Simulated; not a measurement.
# CO on Re (Rhenium) (001), part 3 of 4

The task, for Re (Rhenium): cut and relax a (001) slab, then compare the adsorption sites of CO.

DFT PBE, scalar-relativistic, plane waves, PAW.

### 6 Start: CO, bridge (Re-Re)

The input, input.yaml:

```yaml
crystal:
  lattice:
    - [5.5497741656, 0.0, 0.0]
    - [-2.7748870828, 4.8062454127, 0.0]
    - [0.0, 0.0, 24.6341279365]
  atoms:
    - { symbol: Re, position: [0.1666666667, 0.3333333333, 0.3450497628] }
    - { symbol: Re, position: [0.1666666667, 0.8333333333, 0.3450497628] }
    - { symbol: Re, position: [0.6666666667, 0.3333333333, 0.3450497628] }
    - { symbol: Re, position: [0.6666666667, 0.8333333333, 0.3450497628] }
    - { symbol: Re, position: [0.3333333333, 0.1666666667, 0.4330814145] }
    - { symbol: Re, position: [0.3333333333, 0.6666666667, 0.4330814145] }
    - { symbol: Re, position: [0.8333333333, 0.1666666667, 0.4330814145] }
    - { symbol: Re, position: [0.8333333333, 0.6666666667, 0.4330814145] }
    - { symbol: Re, position: [0.1666666667, 0.3333333333, 0.5211036368] }
    - { symbol: Re, position: [0.1666666667, 0.8333333333, 0.5211036368] }
    - { symbol: Re, position: [0.6666666667, 0.3333333333, 0.5211036368] }
    - { symbol: Re, position: [0.6666666667, 0.8333333333, 0.5211036368] }
    - { symbol: C, position: [0.4166666667, 0.8333333333, 0.5966086437] }
    - { symbol: O, position: [0.4166666667, 0.8333333333, 0.6432918469] }
basis:
  ecutwfc: 420
kpoints:
  mp_grid: { grid: [6, 6, 1] }
hamiltonian:
  xc: pbe
scf:
  occupations: { method: gaussian, width: 0.1 }
output:
  forces: true
  eigenvalues: true
  write_density: true
  write_potential: true
  elf: true
  volumetric_format: npy
relax:
  adjacent_minimum: "off"
  f_tol: 0.03
  max_steps: 70
  constraints: [{ sites: [0, 1, 2, 3] }]
efield:
  axis: 3
  dipole_correction: true
```

Run with:

```sh
> dft run input.yaml --threads 2 --pin off --max-ram 5120MiB --backend cpu --events-out ev --progress --plain --runs-dir out
```

What it wrote:

```text
Warning: RAYON_NUM_THREADS=2 ignored (pool sized by the plan → 2); use --threads N
Engine: dft, aarch64-unknown-linux-gnu
Pseudopotentials: kind: paw
Pseudopotential: Re, paw, valence charge 15, recommended cutoff 420 eV (normal), Re.paw
Pseudopotential: C, paw, valence charge 4, recommended cutoff 420 eV (normal), C.paw
Pseudopotential: O, paw, valence charge 6, recommended cutoff 420 eV (normal), O.paw
Functional definition: PBE
  parameter kappa = 0.804
  parameter beta = 0.06672455060314922
  exchange = pbe_x(kappa = kappa, mu = beta*pi^2/3)
  correlation = pbe_c(beta = beta)
Crystal: 14 atoms, lattice volume = 657.080 Å³
Basis set: ecut = 420 eV, 12851 PW (Γ), exchange–correlation on 80×80×360 points (8 copies of the dense FFT grid, shifted against one another)
Bands: 114, of which v1, the nominal top of the filled ones, is band 95 counted from 1 (94 counted from 0)
Symmetry: 2 space group operations
Space group: Cm (ITA 8), of the structure as read, at distance tolerance 8.7e-5 Å
k-points: 13 of 36 (time reversal used)
Non-local potential: Re, projectors of the file, l = 0: 3, l = 1: 2, l = 2: 2, l = 3: 1
Non-local potential: C, projectors of the file, l = 0: 2, l = 1: 2, l = 2: 1
Non-local potential: O, projectors of the file, l = 0: 2, l = 1: 2, l = 2: 1
PAW form: soft (Blöchl's): semilocal exchange-correlation on the pseudo side does not see the compensation charge
PAW one-centre angular grid: Re, 590 points (default); XC on 64 Gauss nodes
PAW one-centre angular grid: C, 110 points (default); XC on 64 Gauss nodes
PAW one-centre angular grid: O, 110 points (default); XC on 64 Gauss nodes
Initial density: superposition of atomic densities (neutral atoms: chi_scale 0, normalization atom), corrected by the library's trained network
Initial wavefunctions: pseudopotential atomic-orbital guess
Functional: x = pbe(κ = 0.804, μ = 0.2195149727645171), c = pbe(β = 0.06672455060314922)
SCF iter   1: F=—  HF=-131225.378647 eV  |F-HF|=—  |Δ(HF+E_count)|=         —  Δρ=1.01e-2  dr2=4.30e0  ethr=1.77e-3  p=-0.127 e·Å  D=-3.51e-2 V/Å  ΔV_dip=0.86 eV  dr2_dipole=2.68e-2  V_vac-E_F(+/−)=6.05/5.19 eV  ⟨swp⟩=9.0  Hψ=7384  notcnv=0
efield: sawtooth ramp at fractional position 0.9442 (placed from the atoms, in the widest stretch of the axis that holds none; the zero of the levels goes with the place), width 0.1000; the density the first Hamiltonian is built on has a dipole p = -0.127 e·Å; the dipole correction subtracts the counter field D = -3.51e-2 V/Å, which shifts the + side's vacuum level by +0.86 eV against the − side's; the planar-averaged density in the ramp window peaks in size at 3.8e-5 e/Å³
preconditioner: auto → LDOS  [metal: Δε(μ)=0.016 eV  Ē_g=5.085 eV  σ=0.100 eV  W_gap=0.09  n_scr=106 (ndim 8)  ℏωp=13.9 eV  f_vac=0.631  D(μ)=15.33/eV (n_scr^D=94)  β→1.0]
SCF iter   2: F=—  HF=-131225.140383 eV  |F-HF|=—  |Δ(HF+E_count)|=   2.38e-1  Δρ=4.46e-3  dr2=2.69e-1  ethr=1.77e-3  p=-0.074 e·Å  D=-2.03e-2 V/Å  ΔV_dip=0.50 eV  dr2_dipole=1.94e-2  V_vac-E_F(+/−)=5.48/4.98 eV  ⟨swp⟩=2.2  Hψ=1911  notcnv=0  defer=125
SCF iter   3: F=—  HF=-131225.142122 eV  |F-HF|=—  |Δ(HF+E_count)|=   1.74e-3  Δρ=1.53e-3  dr2=8.65e-2  ethr=1.41e-4  p=-0.076 e·Å  D=-2.08e-2 V/Å  ΔV_dip=0.51 eV  dr2_dipole=7.38e-4  V_vac-E_F(+/−)=5.55/5.04 eV  ⟨swp⟩=2.2  Hψ=2185  notcnv=0  defer=127
SCF iter   4: F=—  HF=-131225.138917 eV  |F-HF|=—  |Δ(HF+E_count)|=   3.20e-3  Δρ=4.43e-4  dr2=9.13e-3  ethr=4.55e-5  p=-0.073 e·Å  D=-2.02e-2 V/Å  ΔV_dip=0.50 eV  dr2_dipole=6.07e-4  V_vac-E_F(+/−)=5.51/5.01 eV  ⟨swp⟩=2.0  Hψ=1610  notcnv=0  defer=127
SCF iter   5: F=—  HF=-131225.139182 eV  |F-HF|=—  |Δ(HF+E_count)|=   2.65e-4  Δρ=1.02e-4  dr2=4.67e-4  ethr=4.81e-6  p=-0.073 e·Å  D=-2.01e-2 V/Å  ΔV_dip=0.50 eV  dr2_dipole=9.30e-5  V_vac-E_F(+/−)=5.49/5.00 eV  ⟨swp⟩=2.0  Hψ=1928  notcnv=0  defer=122
SCF iter   6: F=—  HF=-131225.139214 eV  |F-HF|=—  |Δ(HF+E_count)|=   3.29e-5  Δρ=3.82e-5  dr2=4.91e-5  ethr=2.46e-7  p=-0.073 e·Å  D=-2.01e-2 V/Å  ΔV_dip=0.50 eV  dr2_dipole=1.40e-5  V_vac-E_F(+/−)=5.49/5.00 eV  ⟨swp⟩=2.1  Hψ=2108  notcnv=0  defer=122
SCF iter   7: F=-131225.139217 eV  HF=-131225.139219 eV  |F-HF|=1.48e-6  |Δ(HF+E_count)|=   4.40e-6  Δρ=1.38e-5  dr2=4.52e-6  ethr=1.18e-8  p=-0.073 e·Å  D=-2.02e-2 V/Å  ΔV_dip=0.50 eV  dr2_dipole=1.83e-7  V_vac-E_F(+/−)=5.49/4.99 eV  ⟨swp⟩=23.4  Hψ=17255  notcnv=0
SCF 1 converged in 7 iterations: F = -131225.139217 eV  dr2 = 4.52e-6
relax step   1: F+E_penalty+E_count = -131225.13921738 eV  Δ(F+E_penalty+E_count) = +0.000e0 eV  max|allowed force component| = 3.625e0 eV/Å  Δτ_max = 0.0000 Å  (7 SCF iters, dr2 threshold 2.25e-5 eV, accepted)
[... from here on, the SCF cycles and remarks between the steps are left out ...]
relax step   2: F+E_penalty+E_count = -131225.57367364 eV  Δ(F+E_penalty+E_count) = -4.345e-1 eV  max|allowed force component| = 2.260e0 eV/Å  Δτ_max = 0.1941 Å  (7 SCF iters, dr2 threshold 1.00e-4 eV, accepted)
relax step   3: F+E_penalty+E_count = -131225.57030702 eV  Δ(F+E_penalty+E_count) = +3.367e-3 eV  max|allowed force component| = 2.257e0 eV/Å  Δτ_max = 0.1940 Å  (6 SCF iters, dr2 threshold 1.00e-4 eV, rejected (line search))
relax step   4: F+E_penalty+E_count = -131225.63744632 eV  Δ(F+E_penalty+E_count) = -6.377e-2 eV  max|allowed force component| = 1.279e0 eV/Å  Δτ_max = 0.0970 Å  (8 SCF iters, accepted)
relax step   5: F+E_penalty+E_count = -131225.66002812 eV  Δ(F+E_penalty+E_count) = -2.258e-2 eV  max|allowed force component| = 3.033e-1 eV/Å  Δτ_max = 0.0974 Å  (5 SCF iters, dr2 threshold 1.00e-4 eV, accepted)
relax step   6: F+E_penalty+E_count = -131225.68065517 eV  Δ(F+E_penalty+E_count) = -2.063e-2 eV  max|allowed force component| = 2.590e-1 eV/Å  Δτ_max = 0.1489 Å  (6 SCF iters, dr2 threshold 5.75e-6 eV, accepted)
relax step   7: F+E_penalty+E_count = -131225.70811237 eV  Δ(F+E_penalty+E_count) = -2.746e-2 eV  max|allowed force component| = 3.571e-1 eV/Å  Δτ_max = 0.1954 Å  (6 SCF iters, dr2 threshold 4.19e-6 eV, accepted)
relax step   8: F+E_penalty+E_count = -131225.74949400 eV  Δ(F+E_penalty+E_count) = -4.138e-2 eV  max|allowed force component| = 3.131e-1 eV/Å  Δτ_max = 0.1957 Å  (5 SCF iters, dr2 threshold 9.30e-5 eV, accepted)
relax step   9: F+E_penalty+E_count = -131225.77657344 eV  Δ(F+E_penalty+E_count) = -2.708e-2 eV  max|allowed force component| = 8.509e-2 eV/Å  Δτ_max = 0.1958 Å  (5 SCF iters, dr2 threshold 7.53e-5 eV, accepted)
relax step  10: F+E_penalty+E_count = -131225.76512171 eV  Δ(F+E_penalty+E_count) = +1.145e-2 eV  max|allowed force component| = 2.777e-1 eV/Å  Δτ_max = 0.0818 Å  (8 SCF iters, rejected (line search))
relax step  11: F+E_penalty+E_count = -131225.78008169 eV  Δ(F+E_penalty+E_count) = -3.508e-3 eV  max|allowed force component| = 1.004e-1 eV/Å  Δτ_max = 0.0409 Å  (8 SCF iters, accepted)
relax step  12: F+E_penalty+E_count = -131225.78080523 eV  Δ(F+E_penalty+E_count) = -7.235e-4 eV  max|allowed force component| = 4.456e-2 eV/Å  Δτ_max = 0.0226 Å  (6 SCF iters, accepted)
relax step  13: F+E_penalty+E_count = -131225.78086136 eV  Δ(F+E_penalty+E_count) = -5.613e-5 eV  max|allowed force component| = 8.652e-3 eV/Å  Δτ_max = 0.0065 Å  (5 SCF iters, accepted)
WARN: The input density's exchange-correlation potential varies sharply where the density is thin. Do not read a vacuum level from v_tot or v_xc, or from such a field of the output density. On a cell that repeats whose density bears no net charge and no dipole along the vacuum's axis use v_es (v_loc + v_h of the components); under efield.dipole_correction with no amplitude use v_es + v_field, which holds any external_charges[].barrier, or the levels of the report's work_function block, which leave it out; under a non-zero efield.amplitude the vacuum is tilted and has no level; on a cell that repeats and bears such a dipole with no correction it is tilted too, and efield.dipole_correction with no amplitude gives each side of its ramp a level where efield: is served; in a cell that repeats whose density bears a net charge (total_charge, or a fill off its count) it is curved and has none; of a slab under crystal.periodic whose density bears no net charge use v_es, which has a level on each side, short of where the two are joined; of another it falls or rises all the way out and has none; of a slab beside external_charges read slab_vacuum_level instead, which it has where they leave it neutral. The grid or the basis barely resolves most such structure, and the values can differ between equally converged runs; as a rule a tighter scf.convergence.dr2_threshold does not remove it. Where the density itself ripples (under the LDA too) a higher basis.ecutwfc lessens it. The files hold the spikes' plane waves up to the density's cutoff. Files: v_tot and the like, and their columns of v_z.tsv (output.write_potential); v_xc and the like, and their columns of v_comp_z.tsv (output.write_potential_components); where files of the output density stand in their place, no point of their own thin density is over the threshold below, and this is of outcome.potential() and, of a run that writes arrays (npy), the arrays of these names. Measured: with its Gaussian average of σ = 0.25 Å subtracted twice, the exchange-correlation potential is over 0.1 eV at 1345 of the grid points where the equally averaged density (valence and model cores) is under 1e-3 e/Å³, and 0.159 eV at the most among them, at an averaged density of 2.4e-8 e/Å³. See output.write_potential in the manual, Limitations
SCF converged after 5 iterations
Free energy (F): -131225.780861 eV
Harris-Foulkes:  -131225.780861 eV  (|F-HF|=2.74e-7)
Internal energy: -131225.708772 eV  (E = F + TS)
E sigma→0 (E₀):  -131225.744817 eV
Entropy (-TS):   -0.072090 eV (-5.149 meV/atom)
Fermi energy:    2.737031 eV
Dipole field:    D = -0.046179 V/Å  (p = -0.167689 e·Å, saw-weighted, corrected)
Work function:   Φ+ = 6.1795 eV   Φ− = 5.0419 eV
Levels:          The Fermi level and band energies are counted from a zero that moves with the ramp; work functions are not
--- Per-component energies (eV) ---
  E_band       = -4743.657199
  E_kinetic    = 6726.751460
  E_local      = -269122.403641  (includes V_loc(G=0)·N_el)
  E_nonlocal   = 668.614078
  E_hartree    = 131269.222648
  E_xc         = -4952.064658
  E_vxc        = -3779.397607  (∫ρ·V_xc dr)
  E_paw        = -104166.202905  (= ΣΔE_a)
  E_vpaw       = -1764.498284  (= ΣTr[D̂ρ^β])
  E_aug_tail   = 0.001524  (compensation charges beyond the density's cutoff)
  E_efield     = 0.003872  (sawtooth field / dipole correction)
  E_vefield    = -11.206790  (∫n·V_field dr)
  E_ewald      = 108350.368850
  E_smearing   = -0.072090  (= −TS)
  E_closure    = 0.000000  (closes the sum)
  Σ components = -131225.780861   (vs F -131225.780861, Δ=0.00e0)
--- Forces (eV/Å), atoms counted from 1 ---
  atom   1  Re     0.00000000     0.15511195     0.01731130
  atom   2  Re     0.13456601    -0.05443863    -0.09431174
  atom   3  Re     0.00000000    -0.04321278     0.17561431
  atom   4  Re    -0.13456601    -0.05443863    -0.09431174
  atom   5  Re     0.00238803    -0.00110187     0.00006006
  atom   6  Re     0.00000000     0.00079298     0.00007241
  atom   7  Re    -0.00238803    -0.00110187     0.00006006
  atom   8  Re     0.00000000    -0.00211335    -0.00416091
  atom   9  Re     0.00000000    -0.00376384    -0.00382045
  atom  10  Re     0.00031042     0.00153777    -0.00175895
  atom  11  Re     0.00000000    -0.00070924     0.00323779
  atom  12  Re    -0.00031042     0.00153777    -0.00175895
  atom  13  C     -0.00000000     0.00283358    -0.00481444
  atom  14  O      0.00000000    -0.00096960     0.00865203
  max |Σ_I F_I| component: 7.08e-5 eV/Å
--- Band table (eV; the first three rows and the last of 13) ---
  k-point 0: bands = ["-77.1642", "-77.0969", "-77.0770", "-77.0632", "-77.0550", "-77.0454", "-77.0256", "-77.0129", "-77.0074", "-76.9584", "-76.9539", "-76.9378", "-39.6285", "-39.5986", "-39.5853", "-39.5821", "-39.5099", "-39.4975", "-39.4870", "-39.3155", "-39.2955", "-39.2848", "-39.0915", "-39.0812", "-39.0299", "-39.0148", "-38.8938", "-38.8775", "-38.8667", "-38.8321", "-38.8229", "-38.8201", "-38.7418", "-38.7305", "-38.7266", "-38.6963", "-38.6862", "-38.6729", "-38.6299", "-38.6263", "-38.5906", "-38.5740", "-38.5675", "-38.5639", "-38.4997", "-38.4979", "-38.3975", "-38.3935", "-19.2847", "-7.7668", "-6.0946", "-4.2901", "-3.9424", "-3.7592", "-3.7227", "-3.5604", "-3.4045", "-3.2915", "-3.2903", "-3.0414", "-3.0257", "-2.9310", "-2.5417", "-2.5008", "-2.0911", "-1.6313", "-1.5465", "-1.5311", "-1.0374", "-1.0263", "-0.4313", "0.3561", "0.3974", "0.5525", "0.8714", "0.8911", "0.9782", "1.0643", "1.0875", "1.1394", "1.2116", "1.2294", "1.2316", "1.7360", "1.7478", "1.9582", "1.9811", "2.0046", "2.3402", "2.6733", "2.6920", "3.1720", "3.2053", "3.3645", "3.3809", "3.5163", "3.5214", "3.6225", "3.9215", "3.9583", "4.6014", "4.7002", "5.2465", "5.3296", "5.6643", "5.8085", "5.8167", "5.9412", "5.9584", "5.9758", "6.0220", "6.3205", "6.3224", "6.5858"]
[... 3 lines left out ...]
--- Relaxed structure (13 steps of the walk, 11 accepted, 0 SCFs on fresh bases) ---
  F+E_penalty+E_count = -131225.78086136 eV   max|allowed force component| = 8.652e-3 eV/Å
  atoms:
    - { symbol: Re, position: [0.16666666664999996, 0.3333333333, 0.3450497628] }
    - { symbol: Re, position: [0.16666666664999996, 0.8333333332999999, 0.3450497628] }
    - { symbol: Re, position: [0.66666666665, 0.3333333333, 0.3450497628] }
    - { symbol: Re, position: [0.66666666665, 0.8333333332999999, 0.3450497628] }
    - { symbol: Re, position: [0.33517386042318686, 0.16785494990474586, 0.43185636605255073] }
    - { symbol: Re, position: [0.3331795768608455, 0.666359153721691, 0.43431223703531086] }
    - { symbol: Re, position: [0.8326810894815591, 0.16785494990474586, 0.43185636605255073] }
    - { symbol: Re, position: [0.8314831959962736, 0.6629663919925475, 0.43153736337880755] }
    - { symbol: Re, position: [0.16513741719250313, 0.3302748343850063, 0.5213753432328009] }
    - { symbol: Re, position: [0.1614838874447987, 0.8372469033642574, 0.5227534540517613] }
    - { symbol: Re, position: [0.6668782729591809, 0.33375654591836185, 0.5196730287793411] }
    - { symbol: Re, position: [0.6757630159194588, 0.8372469033642574, 0.5227534540517613] }
    - { symbol: C, position: [0.3426273283244184, 0.6852546566488368, 0.5798133625042545] }
    - { symbol: O, position: [0.3267712575899599, 0.6535425151799198, 0.6283798282416044] }
```

It took 27 min on 2 threads of Arm Neoverse N1, shared host; peak memory 1.6 GiB.

Step by step:

| step | E - E(step 1) (eV/cell) | largest force component (eV/Å) |
| --- | --- | --- |
| 1 | 0.0000 | 3.6254 |
| 2 | -0.4345 | 2.2598 |
| 3 | -0.4311 | 2.2574 |
| 4 | -0.4982 | 1.2795 |
| 5 | -0.5208 | 0.3033 |
| 6 | -0.5414 | 0.2590 |
| 7 | -0.5689 | 0.3571 |
| 8 | -0.6103 | 0.3131 |
| 9 | -0.6374 | 0.0851 |
| 10 | -0.6259 | 0.2777 |
| 11 | -0.6409 | 0.1004 |
| 12 | -0.6416 | 0.0446 |
| 13 | -0.6416 | 0.0087 |

Step 1 is the start. Steps 3, 10 were tried and not accepted.

This gives work function 6.18 eV (top face), 5.04 eV (bottom face); dipole along +c -0.168 e·Å per cell.

The maps below are laid out on this run's own conventional cell (a, b, c = 9.612, 5.550, 24.634 Å).

Density in a lattice plane of the grid's cell (edges 9.61 and 24.63 Å, at 0.000 of the third edge), which holds Re and C and O.

Ten even steps from ' ' (0.00 e/Å³) to '@' (6.44 e/Å³):
```
                    
                    
                    
                    
                    
                    
      --            
      --..          
  ..--..    ..::    
  ::++      ::**    
      ##--      ##::
      ..        ::..
  ++@@      ++@@    
                    
                    
                    
                    
                    
                    
                    
```
Columns run along the first of these edges and rows up along the second, over one cell in 10 and 20 even steps from the bottom left corner. Atoms in the plane (fractional): Re at (0.17, 0.35), Re at (0.67, 0.35), Re at (0.33, 0.43), Re at (0.83, 0.43), Re at (0.17, 0.52), Re at (0.67, 0.52), C at (0.34, 0.58), O at (0.33, 0.63).

ELF in the same plane.

Values, 12 rows by 6 columns:
```
0.00 0.00 0.00 0.00 0.00 0.00
0.00 0.00 0.00 0.00 0.00 0.00
0.00 0.00 0.00 0.00 0.00 0.00
0.00 0.08 0.76 0.04 0.00 0.00
0.35 0.08 0.08 0.18 0.06 0.43
0.40 0.70 0.42 0.33 0.69 0.44
0.40 0.38 0.70 0.39 0.37 0.65
0.50 0.57 0.50 0.52 0.57 0.50
0.13 0.04 0.14 0.11 0.03 0.13
0.00 0.00 0.00 0.00 0.00 0.00
0.00 0.00 0.00 0.00 0.00 0.00
0.00 0.00 0.00 0.00 0.00 0.00
```
Columns run along the first of these edges and rows up along the second, over one cell in 6 and 12 even steps from the bottom left corner. Atoms in the plane (fractional): Re at (0.17, 0.35), Re at (0.67, 0.35), Re at (0.33, 0.43), Re at (0.83, 0.43), Re at (0.17, 0.52), Re at (0.67, 0.52), C at (0.34, 0.58), O at (0.33, 0.63).

Both are smooth fields of the valence electrons: close to the nuclei they are not physical.

Outside the cores ELF peaks at 0.88 beside O, off the lines to its neighbours, 0.6 Å from O; 0.84 on the O–C line, 0.6 Å from O; 0.83 in the shell around C, 0.6 Å from C.

(Continued in part 4 of 4.)
